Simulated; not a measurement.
# Zn3Ni: one candidate structure

Where does Zn3Ni go from the start given, structure listed in a database for this formula (I4/mmm, No. 139)?

Program: an electronic-structure code. Level of theory: DFT r2SCAN, scalar-relativistic, plane waves, PAW. These are calculated values, not measurements.

### Step 1. The structure to begin with

The structure is tetragonal, space group I4/mmm (No. 139). The conventional cell has a = 3.613 Å, b = 3.613 Å, c = 7.752 Å, α = 90.00°, β = 90.00°, γ = 90.00°. Zn (site symmetry -4m2) has 8 Zn at 2.55 to 2.65 Å and 4 Ni at 2.65 Å as nearest neighbours. Zn (site symmetry 4/mmm) has 4 Ni at 2.55 Å and 8 Zn at 2.65 Å as nearest neighbours. Ni (site symmetry 4/mmm) has 12 Zn at 2.55 to 2.65 Å as nearest neighbours.

Coordinates:

```cif
data_structure
_symmetry_space_group_name_H-M 'P 1'
_symmetry_Int_Tables_number 1
_cell_length_a 4.6423
_cell_length_b 4.6423
_cell_length_c 4.6423
_cell_angle_alpha 134.196
_cell_angle_beta 134.196
_cell_angle_gamma 66.782
_cell_volume 50.60
loop_
_atom_site_label
_atom_site_type_symbol
_atom_site_fract_x
_atom_site_fract_y
_atom_site_fract_z
_atom_site_occupancy
Zn1 Zn 0.75000 0.25000 0.50000 1
Zn2 Zn 0.25000 0.75000 0.50000 1
Zn3 Zn 0.50000 0.50000 0.00000 1
Ni1 Ni 0.00000 0.00000 0.00000 1
```

### Step 2. Probe: one point at the start

The input, input.yaml:

```yaml
crystal:
  lattice:
    - [-1.80655984, 1.80655984, 3.87599979]
    - [1.80655984, -1.80655984, 3.87599979]
    - [1.80655984, 1.80655984, -3.87599979]
  atoms:
    - { symbol: Zn, position: [0.75, 0.25, 0.5] }
    - { symbol: Zn, position: [0.25, 0.75, 0.5] }
    - { symbol: Zn, position: [0.5, 0.5, 0.0] }
    - { symbol: Ni, position: [0.0, 0.0, 0.0], spin: 2.0 }
basis:
  ecutwfc: 500
kpoints:
  mp_grid: { grid: [8, 8, 8] }
hamiltonian:
  xc: r2scan
scf:
  occupations: { method: gaussian, width: 0.1 }
  lower_state_search: "off"
output:
  forces: true
  stress: true
  eigenvalues: true
  populations: true
magnetization:
  spin_polarized: true
```

Started as:

```
dft run input.yaml --threads 4 --pin off --max-ram 8192MiB --backend cpu --events-out ev --progress --plain --runs-dir out
```

Log, shortened:

```text
Warning: RAYON_NUM_THREADS=4 ignored (pool sized by the plan → 4); use --threads N
[...]
Pseudopotentials: kind: paw
Pseudopotential: Zn, paw, valence charge 12, recommended cutoff 500 eV (meta_gga), Zn.paw
Pseudopotential: Ni, paw, valence charge 18, recommended cutoff 500 eV (meta_gga), Ni.paw
Functional definition: r2SCAN
[...]
Crystal: 4 atoms, lattice volume = 50.600 Å³
Basis set: ecut = 500 eV, 1323 PW (Γ), exchange–correlation on 144×144×144 points (64 copies of the dense FFT grid, shifted against one another)
Bands: 34, of which v1, the nominal top of the filled ones, is band 27 counted from 1 (26 counted from 0)
Symmetry: 16 space group operations
Space group: I4/mmm (ITA 139), of the structure as read, at distance tolerance 3.7e-5 Å
Magnetic group: BNS 139.531 (UNI 1191), of the structure as read, at distance tolerance 3.7e-5 Å
k-points: 59 of 512
[...]
Starting moments: Σ|m| = 2 μB on 1 of 4 sites
[...]
SCF iter   1: F=-15808.810055 eV  HF=-15824.806725 eV  |F-HF|=1.60e1  |Δ(HF+E_count)|=         —  Δρ=2.04e-1 (↑3.89e-2 ↓2.04e-1)  dr2=1.85e1  dr2_τ=7.23e-2  dr2_m=5.61e0  M=0.200 μB ∫|m|=0.370 μB  β_m=0.30  ethr=3.10e-3  ⟨swp⟩=6.6  Hψ=16725  notcnv=0
[...]
spin=Collinear: Kerker preconditioning applied to the charge; magnetization (m = ρ↑ − ρ↓) channel mixes plain (no charge-response kernel on spin).
[...]
spin-set hold released at iteration 2 (the charge has settled, or the pull on large starting moments outlasts its swing): the magnetisation degrees of freedom join the quasi-Newton model from the next iteration; the mixer history was flushed
[...]
WARN: the starting moments were not kept: the SCF closed with an absolute magnetisation of 1.2e-5 μB, where they sum to 2 μB in size (1 site). That is at most 0.1 of that sum. Measured as dr2_m measures the in/out step, that magnetisation stands 1.1e-10 eV from none, at or under the [...]
this state was not tested for a lower state beside it, because the mixer in use, unlike msr1, does not test its closes by its own steps (another_mixer; see scf.mixing.algorithm and scf.lower_state_search)
SCF converged after 22 iterations
Magnetization: -0.0000 μB (27.0000 up, 27.0000 down)
Absolute magnetization: 0.0000 μB (∫|ρ↑−ρ↓|, with the PAW one-centre terms)
Spin contamination: 0.0000 ħ² per cell (⟨S²⟩ above its minimum at these occupations)
Per-site moments (μB) at R_I (Å): [(-5.711905998104878e-7, 1.0538803386237094), (-5.711905999304469e-7, 1.0538803386237094), (-1.877550858892985e-7, 1.0538803386237094), (-5.029835928314776e-6, 1.0538803386237094)]
Free energy (F): -15822.988496 eV
[...]
E sigma→0 (E₀):  -15822.984649 eV
Entropy (-TS):   -0.007695 eV (-1.924 meV/atom)
Fermi energy:    13.710556 eV
[...]
--- Forces (eV/Å), atoms counted from 1 ---
  atom   1  Zn     0.00000000     0.00000000    -0.00000000
  atom   2  Zn    -0.00000000     0.00000000     0.00000000
  atom   3  Zn     0.00000000     0.00000000     0.00000000
  atom   4  Ni     0.00000000     0.00000000     0.00000000
[...]
--- Stress (GPa, compression-positive) ---
       -0.823102       0.000000       0.000000
        0.000000      -0.823102      -0.000000
        0.000000      -0.000000      -0.914393
  P = ⅓ Tr σ = -0.8535 GPa (-8.535 kbar)
--- Band table (eV; the first three rows and the last of 118) ---
[...]
--- Löwdin populations: 4 sites ---
  site symbol       q [e]    m [muB]
     0     Zn     11.3174    -0.0000
     1     Zn     11.3174    -0.0000
     2     Zn     11.2900    -0.0000
     3     Ni     18.2900    -0.0000
  spilling = 0.033060 (of n_electrons = 54.000000)
```

Wall time 22 s (4 threads of Arm Neoverse V1, shared host); peak memory 0.72 GiB.

By site:

```csv
atom,Löwdin electrons
Zn1,11.32
Zn2,11.32
Zn3,11.29
Ni4,18.29
```

The Löwdin counts miss 1.79 of the 54 electrons, which the atomic orbitals do not span, so they are no charges.

Read-out: pressure -0.9 GPa, largest force 0.00 eV/Å, gap on this mesh none (metal). The gap decides the next run's mesh: 18×18×18 points.

(Continued in part 2 of 2.)
